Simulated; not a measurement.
**Si2GeH5 (doublet): relaxing a cheap start**

Where does this start of Si2GeH5 (doublet) end when it is relaxed?

Method: UKS PBE0/def2-SVP; program: unnamed code, Gaussian basis.

## 1. Starting geometry

8 atoms, charge 0, spin multiplicity 2.

Atoms are counted from 1 here; the program's logs count them from 0.

Bond lengths: Si1–Si2 2.340 Å, Si1–Ge3 2.420 Å, Si1–H4 1.475 Å, Si2–Ge3 2.478 Å, Si2–H5 1.468 Å, Si2–H6 1.467 Å, Ge3–H7 1.548 Å, Ge3–H8 1.548 Å. Angles: Si2–Si1–Ge3 62.7°, Si2–Si1–H4 104.9°, Ge3–Si1–H4 129.2°, Si1–Si2–Ge3 60.2°, Si1–Si2–H5 128.5°, Si1–Si2–H6 127.5°, Ge3–Si2–H5 102.9°, Ge3–Si2–H6 102.6°, H5–Si2–H6 102.9°, Si1–Ge3–Si2 57.1°, Si1–Ge3–H7 97.2°, Si1–Ge3–H8 97.1°, Si2–Ge3–H7 127.5°, Si2–Ge3–H8 128.6°, H7–Ge3–H8 96.5°.

Geometry (Å):

```xyz
8

Si   -1.09009   -0.06991   -0.69365
Si    0.95902    1.00931   -0.36139
Ge    0.30300   -0.86953    1.11587
H    -1.08550   -0.46099   -2.11543
H     1.28586    2.07619    0.59241
H     2.27825    0.58849   -0.84652
H     0.24356   -2.37413    0.75661
H    -0.79790   -0.90438    2.20330
```

The start is a generated structure. Sticks and bond lists go by distance. No spin-orbit coupling is included. 

## 2. The run

Input file in.yaml:

```yaml
crystal:
  periodic: [false, false, false]
  atoms:
    - {symbol: Si, position_ang: [-1.090090, -0.069910, -0.693650]}
    - {symbol: Si, position_ang: [0.959020, 1.009310, -0.361390]}
    - {symbol: Ge, position_ang: [0.303000, -0.869530, 1.115870]}
    - {symbol: H, position_ang: [-1.085500, -0.460990, -2.115430]}
    - {symbol: H, position_ang: [1.285860, 2.076190, 0.592410]}
    - {symbol: H, position_ang: [2.278250, 0.588490, -0.846520]}
    - {symbol: H, position_ang: [0.243560, -2.374130, 0.756610]}
    - {symbol: H, position_ang: [-0.797900, -0.904380, 2.203300]}
basis:
  gaussian: {orbitals: def2-SVP}
magnetization: {spin_polarized: true, initial_magnetization: 1}
hamiltonian: {xc: pbe0}
relax: {f_tol: 0.01, max_steps: 150}
```

On the command line:

```sh
dft run in.yaml --threads 1 --pin off --events-out ev --progress --plain --max-ram 24576MiB --backend cuda --devices 0, --max-vram 18GiB
```

Log:

```text
Functional definition: PBE0
  name "PBE0"
  cite "Adamo & Barone, J. Chem. Phys. 110, 6158 (1999) doi:10.1063/1.478522"
  cite "Perdew, Burke & Ernzerhof, Phys. Rev. Lett. 77, 3865 (1996) doi:10.1103/PhysRevLett.77.3865"
  parent pbe
  parameter a = 0.25
  parameter kappa = 0.804
  parameter beta = 0.06672455060314922
  exchange = (1 - a)*pbe_x(kappa = kappa, mu = beta*pi^2/3) + a*exact_x
  correlation = pbe_c(beta = beta)
958 factors; integrals over basis functions are off by at most 3.3e-4 eV
mean field evaluation 1: about -72325.7815 eV, gradient 1.0e1 eV
mean field evaluation 2: about -72326.1829 eV, gradient 7.7e0 eV
mean field evaluation 4: about -72326.3634 eV, gradient 5.3e-1 eV
mean field evaluation 8: about -72326.3650 eV, gradient 2.6e-2 eV
mean field evaluation 16: about -72326.3650 eV, gradient 1.4e-4 eV
mean field -72326.36497218 eV, -2657.9448881565 hartree, gradient 2.5e-5 eV, S^2 0.758618; 0 other end points of the search recorded, 0 dependent functions left out
the calculation of the forces begins
reference -72326.36499928 eV, -2657.9448891526 hartree; 33, 32 occupied and 60, 61 virtual orbitals, 958 factors
relax step   1: F+E_penalty+E_count = -72326.36497218 eV  Δ(F+E_penalty+E_count) = +0.000e0 eV  max|allowed force component| = 7.930e-1 eV/Å  Δτ_max = 0.0000 Å  (31 SCF iters, accepted)
these checks for a lower state are left out or cut short: starts, cluster_reference, orbital_swaps, neighbouring_geometries, increment
958 factors; integrals over basis functions are off by at most 3.6e-4 eV
mean field -72326.73363224 eV, -2657.9584361638 hartree, gradient 2.0e-5 eV, S^2 0.757905; 0 other end points of the search recorded, 0 dependent functions left out
the calculation of the forces begins
reference -72326.73365965 eV, -2657.9584371713 hartree; 33, 32 occupied and 60, 61 virtual orbitals, 958 factors
relax step   2: F+E_penalty+E_count = -72326.73363224 eV  Δ(F+E_penalty+E_count) = -3.687e-1 eV  max|allowed force component| = 7.656e-1 eV/Å  Δτ_max = 0.1912 Å  (32 SCF iters, accepted)
these checks for a lower state are left out or cut short: starts, cluster_reference, orbital_swaps, neighbouring_geometries, increment
958 factors; integrals over basis functions are off by at most 3.2e-4 eV
mean field evaluation 32: about -72326.8857 eV, gradient 2.4e-5 eV
mean field -72326.88572293 eV, -2657.9640253939 hartree, gradient 2.5e-5 eV, S^2 0.756587; 0 other end points of the search recorded, 0 dependent functions left out
the calculation of the forces begins
reference -72326.88575054 eV, -2657.9640264086 hartree; 33, 32 occupied and 60, 61 virtual orbitals, 958 factors
relax step   3: F+E_penalty+E_count = -72326.88572293 eV  Δ(F+E_penalty+E_count) = -1.521e-1 eV  max|allowed force component| = 7.422e-1 eV/Å  Δτ_max = 0.1726 Å  (35 SCF iters, accepted)
these checks for a lower state are left out or cut short: starts, cluster_reference, orbital_swaps, neighbouring_geometries, increment
958 factors; integrals over basis functions are off by at most 3.4e-4 eV
mean field -72326.96544226 eV, -2657.9669550251 hartree, gradient 1.7e-5 eV, S^2 0.756641; 0 other end points of the search recorded, 0 dependent functions left out
the calculation of the forces begins
reference -72326.96546948 eV, -2657.9669560254 hartree; 33, 32 occupied and 60, 61 virtual orbitals, 958 factors
relax step   4: F+E_penalty+E_count = -72326.96544226 eV  Δ(F+E_penalty+E_count) = -7.972e-2 eV  max|allowed force component| = 8.761e-1 eV/Å  Δτ_max = 0.1491 Å  (31 SCF iters, accepted)
these checks for a lower state are left out or cut short: starts, cluster_reference, orbital_swaps, neighbouring_geometries, increment
958 factors; integrals over basis functions are off by at most 3.4e-4 eV
mean field -72327.03007788 eV, -2657.9693303404 hartree, gradient 2.2e-5 eV, S^2 0.756874; 0 other end points of the search recorded, 0 dependent functions left out
the calculation of the forces begins
reference -72327.03010512 eV, -2657.9693313412 hartree; 33, 32 occupied and 60, 61 virtual orbitals, 958 factors
relax step   5: F+E_penalty+E_count = -72327.03007788 eV  Δ(F+E_penalty+E_count) = -6.464e-2 eV  max|allowed force component| = 3.063e-1 eV/Å  Δτ_max = 0.0919 Å  (32 SCF iters, accepted)
these checks for a lower state are left out or cut short: starts, cluster_reference, orbital_swaps, neighbouring_geometries, increment
958 factors; integrals over basis functions are off by at most 3.4e-4 eV
mean field -72326.98967571 eV, -2657.9678455878 hartree, gradient 1.3e-5 eV, S^2 0.756727; 0 other end points of the search recorded, 0 dependent functions left out
the calculation of the forces begins
reference -72326.98970304 eV, -2657.9678465923 hartree; 33, 32 occupied and 60, 61 virtual orbitals, 958 factors
relax step   6: F+E_penalty+E_count = -72326.98967571 eV  Δ(F+E_penalty+E_count) = +4.040e-2 eV  max|allowed force component| = 3.546e-1 eV/Å  Δτ_max = 0.2000 Å  (31 SCF iters, rejected (line search))
these checks for a lower state are left out or cut short: starts, cluster_reference, orbital_swaps, neighbouring_geometries, increment
958 factors; integrals over basis functions are off by at most 3.4e-4 eV
mean field -72327.04196265 eV, -2657.9697670976 hartree, gradient 2.4e-5 eV, S^2 0.756944; 0 other end points of the search recorded, 0 dependent functions left out
the calculation of the forces begins
reference -72327.04199004 eV, -2657.9697681042 hartree; 33, 32 occupied and 60, 61 virtual orbitals, 958 factors
relax step   7: F+E_penalty+E_count = -72327.04196265 eV  Δ(F+E_penalty+E_count) = -1.188e-2 eV  max|allowed force component| = 1.028e-1 eV/Å  Δτ_max = 0.0832 Å  (32 SCF iters, accepted)
these checks for a lower state are left out or cut short: starts, cluster_reference, orbital_swaps, neighbouring_geometries, increment
958 factors; integrals over basis functions are off by at most 3.4e-4 eV
mean field evaluation 64: about -72327.0442 eV, gradient 1.2e-2 eV
mean field -72327.04424539 eV, -2657.9698509869 hartree, gradient 3.0e-5 eV, S^2 0.757225; 0 other end points of the search recorded, 0 dependent functions left out
the calculation of the forces begins
reference -72327.04427276 eV, -2657.9698519923 hartree; 33, 32 occupied and 60, 61 virtual orbitals, 958 factors
relax step   8: F+E_penalty+E_count = -72327.04424539 eV  Δ(F+E_penalty+E_count) = -2.283e-3 eV  max|allowed force component| = 4.638e-2 eV/Å  Δτ_max = 0.0425 Å  (28 SCF iters, accepted)
these checks for a lower state are left out or cut short: starts, cluster_reference, orbital_swaps, neighbouring_geometries, increment
958 factors; integrals over basis functions are off by at most 3.4e-4 eV
mean field -72327.04473809 eV, -2657.9698690932 hartree, gradient 1.9e-5 eV, S^2 0.757425; 0 other end points of the search recorded, 0 dependent functions left out
the calculation of the forces begins
reference -72327.04476557 eV, -2657.9698701028 hartree; 33, 32 occupied and 60, 61 virtual orbitals, 958 factors
relax step   9: F+E_penalty+E_count = -72327.04473809 eV  Δ(F+E_penalty+E_count) = -4.927e-4 eV  max|allowed force component| = 1.000e-1 eV/Å  Δτ_max = 0.0540 Å  (29 SCF iters, accepted)
these checks for a lower state are left out or cut short: starts, cluster_reference, orbital_swaps, neighbouring_geometries, increment
958 factors; integrals over basis functions are off by at most 3.4e-4 eV
mean field -72327.04571543 eV, -2657.9699050096 hartree, gradient 9.3e-6 eV, S^2 0.757395; 0 other end points of the search recorded, 0 dependent functions left out
the calculation of the forces begins
reference -72327.04574286 eV, -2657.9699060175 hartree; 33, 32 occupied and 60, 61 virtual orbitals, 958 factors
relax step  10: F+E_penalty+E_count = -72327.04571543 eV  Δ(F+E_penalty+E_count) = -9.773e-4 eV  max|allowed force component| = 2.517e-2 eV/Å  Δτ_max = 0.0204 Å  (29 SCF iters, accepted)
these checks for a lower state are left out or cut short: starts, cluster_reference, orbital_swaps, neighbouring_geometries, increment
958 factors; integrals over basis functions are off by at most 3.4e-4 eV
mean field -72327.04581829 eV, -2657.9699087897 hartree, gradient 2.2e-5 eV, S^2 0.757423; 0 other end points of the search recorded, 0 dependent functions left out
the calculation of the forces begins
reference -72327.04584572 eV, -2657.9699097977 hartree; 33, 32 occupied and 60, 61 virtual orbitals, 958 factors
relax step  11: F+E_penalty+E_count = -72327.04581829 eV  Δ(F+E_penalty+E_count) = -1.029e-4 eV  max|allowed force component| = 1.294e-2 eV/Å  Δτ_max = 0.0047 Å  (27 SCF iters, accepted)
these checks for a lower state are left out or cut short: starts, cluster_reference, orbital_swaps, neighbouring_geometries, increment
958 factors; integrals over basis functions are off by at most 3.4e-4 eV
mean field -72327.04588215 eV, -2657.9699111365 hartree, gradient 2.2e-5 eV, S^2 0.757467; 0 other end points of the search recorded, 0 dependent functions left out
the calculation of the forces begins
reference -72327.04590958 eV, -2657.9699121447 hartree; 33, 32 occupied and 60, 61 virtual orbitals, 958 factors
relax step  12: F+E_penalty+E_count = -72327.04588215 eV  Δ(F+E_penalty+E_count) = -6.386e-5 eV  max|allowed force component| = 6.895e-3 eV/Å  Δτ_max = 0.0076 Å  (28 SCF iters, accepted)
958 factors; integrals over basis functions are off by at most 3.4e-4 eV
mean field evaluation 96: about -72327.0450 eV, gradient 1.8e-1 eV
mean field -72327.04588215 eV, -2657.9699111365 hartree, gradient 2.2e-5 eV, S^2 0.757467; 1 other end points of the search recorded, 0 dependent functions left out
the calculation of the forces begins
reference -72327.04590958 eV, -2657.9699121447 hartree; 33, 32 occupied and 60, 61 virtual orbitals, 958 factors
Total energy: -72327.04590958 eV, -2657.9699121447 hartree
Atom 0 at    -1.137568     0.227602    -0.866917 Å, force     0.004413    -0.006895    -0.003300 eV/Å
Atom 1 at     0.990693     0.868343    -0.204932 Å, force    -0.002601    -0.002586    -0.000334 eV/Å
Atom 2 at    -0.156659    -1.003465     0.903973 Å, force    -0.004468     0.003480    -0.004962 eV/Å
Atom 3 at    -0.821060    -0.675539    -2.039225 Å, force    -0.001246     0.005073     0.005756 eV/Å
Atom 4 at     1.151824     1.970620     0.788403 Å, force     0.000075     0.000325    -0.000361 eV/Å
Atom 5 at     2.210388     0.719893    -1.053028 Å, force     0.001764     0.000756    -0.000108 eV/Å
Atom 6 at     0.269993    -2.471215     0.747699 Å, force     0.000920    -0.000291    -0.000949 eV/Å
Atom 7 at    -0.411411    -0.641191     2.375227 Å, force     0.001143     0.000137     0.004258 eV/Å
Dipole moment:     0.096883    -0.036370     0.054779 e Å
```

Run time: 39 s. Hardware: 1 × NVIDIA H100 80GB HBM3 with 1 thread of AMD EPYC 7R13 (Zen 3), shared host; peak host memory 1.7 GiB.

Step by step: (the energy doesn't fall at every step)

```tsv
step	energy from step 1 (eV)	largest force component (eV/Å)
1	0.0000	0.7930
2	-0.3687	0.7656
3	-0.5208	0.7422
4	-0.6005	0.8761
5	-0.6651	0.3063
6	-0.6247	0.3546
7	-0.6770	0.1028
8	-0.6793	0.0464
9	-0.6798	0.1000
10	-0.6807	0.0252
11	-0.6808	0.0129
12	-0.6809	0.0069
```

Distances of close pairs at the start and the end, largest changes first:

```tsv
bond	before (Å)	after (Å)	change (Å)
Si1–Ge3	2.420	2.369	-0.050
Si1–H4	1.475	1.513	+0.039
Si2–H6	1.467	1.493	+0.026
Si2–H5	1.468	1.493	+0.025
Si1–Si2	2.340	2.319	-0.021
Si2–Ge3	2.478	2.460	-0.019
Ge3–H7	1.548	1.536	-0.012
Ge3–H8	1.548	1.536	-0.011
```

Mulliken charges at the end point, from the report:

```tsv
atom	value (e)
Si1	-0.02
Si2	0.09
Ge3	0.03
H4	-0.03
H5	-0.02
H6	-0.02
H7	-0.02
H8	-0.02
```

At the end: Bond lengths: Si1–Si2 2.319 Å, Si1–Ge3 2.369 Å, Si1–H4 1.513 Å, Si2–Ge3 2.460 Å, Si2–H5 1.493 Å, Si2–H6 1.493 Å, Ge3–H7 1.536 Å, Ge3–H8 1.536 Å. Angles: Si2–Si1–Ge3 63.3°, Si2–Si1–H4 101.2°, Ge3–Si1–H4 100.5°, Si1–Si2–Ge3 59.4°, Si1–Si2–H5 119.5°, Si1–Si2–H6 124.1°, Ge3–Si2–H5 108.2°, Ge3–Si2–H6 124.2°, H5–Si2–H6 111.3°, Si1–Ge3–Si2 57.4°, Si1–Ge3–H7 122.4°, Si1–Ge3–H8 121.6°, Si2–Ge3–H7 123.5°, Si2–Ge3–H8 109.2°, H7–Ge3–H8 111.6°.

## 3. Outcome

| quantity | value |
| --- | --- |
| steps | 12 |
| energy gained | 0.681 eV |
| shift from the start (rms) | 0.345 Å |
| total energy | -72327.0459 eV |
| dipole moment | 0.56 D |
| ⟨S²⟩ | 0.757 |

**Reading.** The bonds of the start are those of the end. Si1–Ge3 went from 2.420 to 2.369 Å. No vibrations were run, so this is a stationary point, not a proven minimum, and this spin need not be the ground state's.
